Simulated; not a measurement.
**The first electron to leave Ac¹⁰⁺**

Aim: remove one electron from each of the outer sub-shells of Ac¹⁰⁺ ([Xe] 4f14 5d10 6s1) in turn, let the ion relax, and find the cheapest removal. The parent's configuration is the lowest that an earlier search found at this level.

The numbers are computed with a radial shooting solver on a logarithmic mesh, Libxc functionals (scalar-relativistic Kohn-Sham, LDA (Slater exchange, Perdew-Wang correlation), spin-polarised, spherical densities, finite nucleus; open shells are filled with parallel spins first), except any that are marked as measured or tabulated.

5 further runs of the same task are left out: 1 that didn't finish, 4 set aside as unsound or not needed.

**1. The atom as given**

| Item | Value |
| --- | --- |
| element | actinium (Z = 89) |
| charge | +10 |
| electrons | 79 |
| configuration | [Xe] 4f14 5d10 6s1 |
| nuclear rms radius | 5.6697 fm |

Outer shells as boxes (Hund's rule):

Ac¹⁰⁺
```
[Xe] core
4f [↑↓][↑↓][↑↓][↑↓][↑↓][↑↓][↑↓]
5d [↑↓][↑↓][↑↓][↑↓][↑↓]
6s [↑ ]
```

In the logs a row gives level, spin channel, occupation and eigenvalue; Etot, Ekin, Encl (electron-nucleus), Eh (Hartree) and Exc are energies, all in hartree; err is the last residual, it the number of iterations.

**2. The parent, Ac¹⁰⁺**

From an earlier run at this level the parent has E = -25654.685946 hartree and these outer levels (eV):

| level | occupation | energy (eV) |
| --- | --- | --- |
| 5s up | 1 | -392.09 |
| 5s down | 1 | -391.90 |
| 5p up | 3 | -303.87 |
| 5p down | 3 | -303.61 |
| 5d up | 5 | -207.21 |
| 5d down | 5 | -206.74 |
| 6s up | 1 | -157.17 |
| 6s down | 0 | -155.78 |

**3. Remove 6s: [Xe] 4f14 5d10**

Settings of this run:

```text
Z 89
configuration [Xe] 4f14 5d10
relativity scalar-relativistic
functional lda,pw
spin polarised
nucleus finite rms 5.6697 fm
c 137.035999084
```

What it wrote:

```text
1s      1   1.0000       -3934.55736533
2s      1   1.0000        -731.08699532
2p      1   3.0000        -615.49649643
3s      1   1.0000        -186.50975892
3p      1   3.0000        -154.12054117
3d      1   5.0000        -124.43194448
4s      1   1.0000         -50.48392669
4p      1   3.0000         -39.87636963
4d      1   5.0000         -28.67767973
4f      1   7.0000         -16.62302914
5s      1   1.0000         -15.10129593
5p      1   3.0000         -11.84963228
5d      1   5.0000          -8.27514109
1s      2   1.0000       -3934.55736533
2s      2   1.0000        -731.08699532
2p      2   3.0000        -615.49649643
3s      2   1.0000        -186.50975892
3p      2   3.0000        -154.12054117
3d      2   5.0000        -124.43194448
4s      2   1.0000         -50.48392669
4p      2   3.0000         -39.87636963
4d      2   5.0000         -28.67767973
4f      2   7.0000         -16.62302914
5s      2   1.0000         -15.10129593
5p      2   3.0000         -11.84963228
5d      2   5.0000          -8.27514109
Etot -25648.640018350812
Ekin 29734.92331364444
Encl -64135.504663715285
Eh 9178.526900833109
Exc -426.5855691130759
err 1.472953791063563e-09
it 15
```

E − E(parent) = 164.52 eV.

**4. Remove 5d: [Xe] 4f14 5d9 6s1**

Settings of this run:

```text
Z 89
configuration [Xe] 4f14 5d9 6s1
relativity scalar-relativistic
functional lda,pw
spin polarised
nucleus finite rms 5.6697 fm
c 137.035999084
```

What it wrote:

```text
1s      1   1.0000       -3934.83955121
2s      1   1.0000        -731.38691663
2p      1   3.0000        -615.79603247
3s      1   1.0000        -186.79384809
3p      1   3.0000        -154.40441389
3d      1   5.0000        -124.71965629
4s      1   1.0000         -50.75584775
4p      1   3.0000         -40.14669599
4d      1   5.0000         -28.94792652
4f      1   7.0000         -16.89251919
5s      1   1.0000         -15.34473147
5p      1   3.0000         -12.07833659
5d      1   5.0000          -8.48045421
6s      1   1.0000          -6.45534108
1s      2   1.0000       -3934.83565410
2s      2   1.0000        -731.37820176
2p      2   3.0000        -615.78829027
3s      2   1.0000        -186.78805908
3p      2   3.0000        -154.39844116
3d      2   5.0000        -124.71230849
4s      2   1.0000         -50.74599933
4p      2   3.0000         -40.13652864
4d      2   5.0000         -28.93638507
4f      2   7.0000         -16.88014150
5s      2   1.0000         -15.30686632
5p      2   3.0000         -12.03437327
5d      2   4.0000          -8.42799355
6s      2   0.0000          -6.38243670
Etot -25646.679319907304
Ekin 29733.918631772343
Encl -64112.9361036645
Eh 9158.43059266403
Exc -426.09244067917734
err 1.885337584057741e-09
it 15
```

E − E(parent) = 217.87 eV.

**5. Remove 5p: [Kr] 4d10 4f14 5s2 5p5 5d10 6s1**

Settings of this run:

```text
Z 89
configuration [Kr] 4d10 4f14 5s2 5p5 5d10 6s1
relativity scalar-relativistic
functional lda,pw
spin polarised
nucleus finite rms 5.6697 fm
c 137.035999084
```

What it wrote:

```text
1s      1   1.0000       -3935.00094158
2s      1   1.0000        -731.49603009
2p      1   3.0000        -615.90919057
3s      1   1.0000        -186.89966634
3p      1   3.0000        -154.51068055
3d      1   5.0000        -124.82229602
4s      1   1.0000         -50.85895604
4p      1   3.0000         -40.24940893
4d      1   5.0000         -29.04907230
4f      1   7.0000         -16.99292501
5s      1   1.0000         -15.41710999
5p      1   3.0000         -12.13906636
5d      1   5.0000          -8.52594147
6s      1   1.0000          -6.46992061
1s      2   1.0000       -3934.98805768
2s      2   1.0000        -731.48852706
2p      2   3.0000        -615.89991089
3s      2   1.0000        -186.89150779
3p      2   3.0000        -154.50201282
3d      2   5.0000        -124.81397644
4s      2   1.0000         -50.84603634
4p      2   3.0000         -40.23542834
4d      2   5.0000         -29.03357069
4f      2   7.0000         -16.97625891
5s      2   1.0000         -15.37007895
5p      2   2.0000         -12.08986682
5d      2   5.0000          -8.47417521
6s      2   0.0000          -6.40649303
Etot -25643.07437321547
Ekin 29729.552334647746
Encl -64097.94820340254
Eh 9151.224802556395
Exc -425.9033070170648
err 2.3403583645201674e-09
it 15
```

E − E(parent) = 315.97 eV.

**6. Remove 5s: [Kr] 4d10 4f14 5s1 5p6 5d10 6s1**

Settings of this run:

```text
Z 89
configuration [Kr] 4d10 4f14 5s1 5p6 5d10 6s1
relativity scalar-relativistic
functional lda,pw
spin polarised
nucleus finite rms 5.6697 fm
c 137.035999084
```

What it wrote:

```text
1s      1   1.0000       -3935.08844323
2s      1   1.0000        -731.57982298
2p      1   3.0000        -615.99004165
3s      1   1.0000        -186.98472557
3p      1   3.0000        -154.59511013
3d      1   5.0000        -124.90700738
4s      1   1.0000         -50.94176127
4p      1   3.0000         -40.33141482
4d      1   5.0000         -29.13032591
4f      1   7.0000         -17.07332043
5s      1   1.0000         -15.46441514
5p      1   3.0000         -12.17580338
5d      1   5.0000          -8.55114716
6s      1   1.0000          -6.47765875
1s      2   1.0000       -3935.07092306
2s      2   1.0000        -731.56972149
2p      2   3.0000        -615.98049217
3s      2   1.0000        -186.97471446
3p      2   3.0000        -154.58509898
3d      2   5.0000        -124.89726632
4s      2   1.0000         -50.92594498
4p      2   3.0000         -40.31369719
4d      2   5.0000         -29.11017555
4f      2   7.0000         -17.05189484
5s      2   0.0000         -15.41244665
5p      2   3.0000         -12.12594242
5d      2   5.0000          -8.50260752
6s      2   0.0000          -6.41724549
Etot -25639.79170486516
Ekin 29723.85588531753
Encl -64083.649230796225
Eh 9145.785982519676
Exc -425.78434190614087
err 2.772564360867601e-09
it 15
```

E − E(parent) = 405.29 eV.

**7. What came out**

```
     case              final configuration  Δ-SCF (eV)  −ε of the level emptied (eV)
remove 6s                   [Xe] 4f14 5d10      164.52                        157.17
remove 5d                [Xe] 4f14 5d9 6s1      217.87                        206.74
remove 5p  [Kr] 4d10 4f14 5s2 5p5 5d10 6s1      315.97                        303.61
remove 5s  [Kr] 4d10 4f14 5s1 5p6 5d10 6s1      405.29                        391.90
```

What this shows: Removal from 6s costs least (164.52 eV), ahead of 5d (217.87 eV). 6s is also the highest occupied level of the parent. NIST lists 161 eV (theoretical), between the same two configurations. 

Time and hardware: 5 timed runs behind this took 0.34 to 0.36 s of wall time each (median 0.35 s), on one thread (processor not recorded).
